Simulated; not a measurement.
**Ni3Ge: convergence and cost**

The task, for Ni3Ge: sweep the k-point mesh shifted by half a step.

Method: DFT r2SCAN, scalar-relativistic, plane waves, PAW.

1 further run of the same task is left out (for a known fault of the program). Runs told in other sessions of the task aren't counted.

## Step 1: Starting point

The structure is cubic, space group Pm-3m (No. 221). Conventional cell: a = 3.530 Å, b = 3.530 Å, c = 3.530 Å, α = 90.00°, β = 90.00°, γ = 90.00°. Ni (site symmetry 4/mmm) has 8 Ni at 2.50 Å and 4 Ge at 2.50 Å in its first shell of neighbours. Ge (site symmetry m-3m) is surrounded by 12 Ni at 2.50 Å.

As a file:

```cif
data_structure
_symmetry_space_group_name_H-M 'Pm-3m'
_symmetry_Int_Tables_number 221
_cell_length_a 3.5303
_cell_length_b 3.5303
_cell_length_c 3.5303
_cell_angle_alpha 90.000
_cell_angle_beta 90.000
_cell_angle_gamma 90.000
_cell_volume 44.00
loop_
_atom_site_label
_atom_site_type_symbol
_atom_site_symmetry_multiplicity
_atom_site_Wyckoff_symbol
_atom_site_fract_x
_atom_site_fract_y
_atom_site_fract_z
_atom_site_occupancy
Ni1 Ni 3 c 0.50000 0.00000 0.50000 1
Ge1 Ge 1 a 0.00000 0.00000 0.00000 1
```

Source of the structure: the Materials Project (structure only). It is taken as it stands there.

## Step 2: The base run, which the others are set against

input.yaml

```yaml
crystal:
  lattice:
    - [3.5303341067, 0.0, 0.0]
    - [0.0, 3.5303341067, 0.0]
    - [0.0, 0.0, 3.5303341067]
  atoms:
    - { symbol: Ni, position: [0.5, 0.0, 0.5] }
    - { symbol: Ni, position: [0.0, 0.5, 0.5] }
    - { symbol: Ni, position: [0.5, 0.5, 0.0] }
    - { symbol: Ge, position: [0.0, 0.0, 0.0] }
basis:
  ecutwfc: 500
kpoints:
  mp_grid: { grid: [12, 12, 12] }
hamiltonian:
  xc: r2scan
scf:
  occupations: { method: gaussian, width: 0.1 }
output:
  forces: true
  stress: true
  eigenvalues: true
  populations: true
  write_density: true
  write_potential: true
  elf: true
  volumetric_format: npy
```


## Step 3: K-point mesh shifted by half a step: 6×6×6

Changes to input.yaml since step 2:

```diff
@@ -13,3 +13,3 @@
 kpoints:
-  mp_grid: { grid: [12, 12, 12] }
+  mp_grid: { grid: [6, 6, 6], shift: [0.5, 0.5, 0.5] }
 hamiltonian:
@@ -22,6 +22 @@
   eigenvalues: true
-  populations: true
-  write_density: true
-  write_potential: true
-  elf: true
-  volumetric_format: npy
```

On the command line:

```sh
$ dft run input.yaml --threads 1 --pin off --max-ram 2560MiB --backend cpu --events-out ev --progress --plain --runs-dir out
```

Log (excerpt; [...] marks lines left out):

```text
Warning: RAYON_NUM_THREADS=1 ignored (pool sized by the plan → 1); use --threads N
[...]
Pseudopotentials: kind: paw
Pseudopotential: Ni, paw, valence charge 18, recommended cutoff 500 eV (meta_gga), Ni.paw
Pseudopotential: Ge, paw, valence charge 14, recommended cutoff 500 eV (meta_gga), Ge.paw
Functional definition: r2SCAN
[...]
Crystal: 4 atoms, lattice volume = 43.999 Å³
Basis set: ecut = 500 eV, 1141 PW (Γ), exchange–correlation on 108×108×108 points (64 copies of the dense FFT grid, shifted against one another)
Bands: 41, of which v1, the nominal top of the filled ones, is band 34 counted from 1 (33 counted from 0)
Symmetry: 48 space group operations
Space group: Pm-3m (ITA 221), of the structure as read, at distance tolerance 3.5e-5 Å
k-points: 10 of 216
[...]
SCF iter   1: F=—  HF=-21839.588818 eV  |F-HF|=—  |Δ(HF+E_count)|=         —  Δρ=2.47e-2  dr2=1.91e-1  dr2_τ=1.26e-1  ethr=1.77e-3  ⟨swp⟩=5.4  Hψ=1343  notcnv=0  defer=2
[...]
SCF iter   9: F=-21839.762665 eV  HF=-21839.762665 eV  |F-HF|=5.13e-9  |Δ(HF+E_count)|=   7.15e-8  Δρ=4.58e-6  dr2=9.88e-9  dr2_τ=9.58e-11  ethr=1.47e-10  ⟨swp⟩=7.3  Hψ=1829  notcnv=0
[...]
SCF converged after 9 iterations
Free energy (F): -21839.762665 eV
[...]
E sigma→0 (E₀):  -21839.756117 eV
Entropy (-TS):   -0.013097 eV (-3.274 meV/atom)
Fermi energy:    18.497974 eV
[...]
--- Forces (eV/Å), atoms counted from 1 ---
  atom   1  Ni     0.00000000    -0.00000000     0.00000000
  atom   2  Ni     0.00000000     0.00000000     0.00000000
  atom   3  Ni     0.00000000     0.00000000     0.00000000
  atom   4  Ge    -0.00000000     0.00000000     0.00000000
[...]
--- Stress (GPa, compression-positive) ---
        0.403332      -0.000000       0.000000
       -0.000000       0.403332       0.000000
       -0.000000       0.000000       0.403332
  P = ⅓ Tr σ = 0.4033 GPa (4.033 kbar)
--- Band table (eV; the first three rows and the last of 10) ---
[...]
```

It took 2.2 s on 1 thread of Intel Xeon 6975P-C (Granite Rapids), shared host; peak memory 0.46 GiB.

Result: -5459.9390 eV/atom at zero smearing, pressure 0.40 GPa and no gap on the mesh.

## Step 4: K-point mesh shifted by half a step: 8×8×8

Changes to input.yaml since step 3:

```diff
@@ -13,3 +13,3 @@
 kpoints:
-  mp_grid: { grid: [6, 6, 6], shift: [0.5, 0.5, 0.5] }
+  mp_grid: { grid: [8, 8, 8], shift: [0.5, 0.5, 0.5] }
 hamiltonian:
```

On the command line:

```sh
$ dft run input.yaml --threads 1 --pin off --max-ram 2560MiB --backend cpu --events-out ev --progress --plain --runs-dir out
```

Log (excerpt; [...] marks lines left out):

```text
Warning: RAYON_NUM_THREADS=1 ignored (pool sized by the plan → 1); use --threads N
[...]
[... 4 set-up lines as earlier in the session ...]
[...]
Crystal: 4 atoms, lattice volume = 43.999 Å³
Basis set: ecut = 500 eV, 1141 PW (Γ), exchange–correlation on 108×108×108 points (64 copies of the dense FFT grid, shifted against one another)
Bands: 41, of which v1, the nominal top of the filled ones, is band 34 counted from 1 (33 counted from 0)
[... 2 set-up lines as earlier in the session ...]
k-points: 20 of 512
[...]
SCF iter   1: F=—  HF=-21839.587635 eV  |F-HF|=—  |Δ(HF+E_count)|=         —  Δρ=2.57e-2  dr2=2.08e-1  dr2_τ=1.27e-1  ethr=1.77e-3  ⟨swp⟩=5.7  Hψ=2768  notcnv=0  defer=6
[...]
SCF iter   9: F=-21839.759203 eV  HF=-21839.759203 eV  |F-HF|=4.49e-9  |Δ(HF+E_count)|=   1.43e-7  Δρ=4.56e-6  dr2=9.49e-9  dr2_τ=9.60e-11  ethr=1.47e-10  ⟨swp⟩=10.1  Hψ=4265  notcnv=0
[...]
SCF converged after 9 iterations
Free energy (F): -21839.759203 eV
[...]
E sigma→0 (E₀):  -21839.753573 eV
Entropy (-TS):   -0.011260 eV (-2.815 meV/atom)
Fermi energy:    18.536916 eV
[...]
--- Forces (eV/Å), atoms counted from 1 ---
  atom   1  Ni    -0.00000000    -0.00000000     0.00000000
  atom   2  Ni     0.00000000     0.00000000     0.00000000
  atom   3  Ni    -0.00000000    -0.00000000    -0.00000000
  atom   4  Ge     0.00000000     0.00000000     0.00000000
[...]
--- Stress (GPa, compression-positive) ---
        0.428702       0.000000       0.000000
       -0.000000       0.428702       0.000000
        0.000000       0.000000       0.428702
  P = ⅓ Tr σ = 0.4287 GPa (4.287 kbar)
--- Band table (eV; the first three rows and the last of 20) ---
[...]
```

Wall time 3.8 s (1 thread of Intel Xeon 6975P-C (Granite Rapids), shared host); peak memory 0.49 GiB.

This run gives -5459.9384 eV/atom at zero smearing, pressure 0.43 GPa and no gap on the mesh.

## Step 5: K-point mesh shifted by half a step: 10×10×10

Changes to input.yaml since step 4:

```diff
@@ -13,3 +13,3 @@
 kpoints:
-  mp_grid: { grid: [8, 8, 8], shift: [0.5, 0.5, 0.5] }
+  mp_grid: { grid: [10, 10, 10], shift: [0.5, 0.5, 0.5] }
 hamiltonian:
```

On the command line:

```sh
$ dft run input.yaml --threads 1 --pin off --max-ram 2560MiB --backend cpu --events-out ev --progress --plain --runs-dir out
```

Log (excerpt; [...] marks lines left out):

```text
Warning: RAYON_NUM_THREADS=1 ignored (pool sized by the plan → 1); use --threads N
[...]
[... 4 set-up lines as earlier in the session ...]
[...]
Crystal: 4 atoms, lattice volume = 43.999 Å³
Basis set: ecut = 500 eV, 1141 PW (Γ), exchange–correlation on 108×108×108 points (64 copies of the dense FFT grid, shifted against one another)
Bands: 41, of which v1, the nominal top of the filled ones, is band 34 counted from 1 (33 counted from 0)
[... 2 set-up lines as earlier in the session ...]
k-points: 35 of 1000
[...]
SCF iter   1: F=—  HF=-21839.586987 eV  |F-HF|=—  |Δ(HF+E_count)|=         —  Δρ=2.57e-2  dr2=2.07e-1  dr2_τ=1.27e-1  ethr=1.77e-3  ⟨swp⟩=5.7  Hψ=4825  notcnv=0  defer=8
[...]
SCF iter   9: F=-21839.758809 eV  HF=-21839.758809 eV  |F-HF|=4.25e-9  |Δ(HF+E_count)|=   1.38e-7  Δρ=4.53e-6  dr2=9.47e-9  dr2_τ=9.14e-11  ethr=1.47e-10  ⟨swp⟩=10.1  Hψ=7455  notcnv=0
[...]
SCF converged after 9 iterations
Free energy (F): -21839.758809 eV
[...]
E sigma→0 (E₀):  -21839.753741 eV
Entropy (-TS):   -0.010137 eV (-2.534 meV/atom)
Fermi energy:    18.530482 eV
[...]
--- Forces (eV/Å), atoms counted from 1 ---
  atom   1  Ni     0.00000000    -0.00000000     0.00000000
  atom   2  Ni     0.00000000     0.00000000     0.00000000
  atom   3  Ni     0.00000000    -0.00000000     0.00000000
  atom   4  Ge    -0.00000000     0.00000000     0.00000000
[...]
--- Stress (GPa, compression-positive) ---
        0.419218       0.000000      -0.000000
       -0.000000       0.419218       0.000000
        0.000000       0.000000       0.419218
  P = ⅓ Tr σ = 0.4192 GPa (4.192 kbar)
--- Band table (eV; the first three rows and the last of 35) ---
[...]
```

It took 5.1 s on 1 thread of Intel Xeon 6975P-C (Granite Rapids), shared host; peak memory 0.5 GiB.

Result: -5459.9384 eV/atom at zero smearing, pressure 0.42 GPa and no gap on the mesh.

## Step 6: Summary: the k-point mesh shifted by half a step

ΔE: energy per atom at zero smearing, less that of the base run (12×12×12 mesh through Γ, Gaussian smearing of 0.1 eV). Pressure is positive in compression.

| shifted mesh | ΔE (meV/atom) | pressure (GPa) | irreducible points | SCF cycles | CPU time |
| --- | --- | --- | --- | --- | --- |
| 6×6×6 | -0.63 | 0.40 | 10 | 9 | 2.2 s |
| 8×8×8 | 0.00 | 0.43 | 20 | 9 | 3.8 s |
| 10×10×10 | -0.04 | 0.42 | 35 | 9 | 5.1 s |

The times were taken beside other jobs on the same host; read them as orders of magnitude.

## Step 7: What came out

```
                                                 quantity                    value
largest energy shift, k-point mesh shifted by half a step  -0.63 meV/atom at 6×6×6
```

The densest shifted mesh lands 0.04 meV/atom from the base run. Spin polarisation is off in the runs that give these values; a magnetic solution could lie lower.
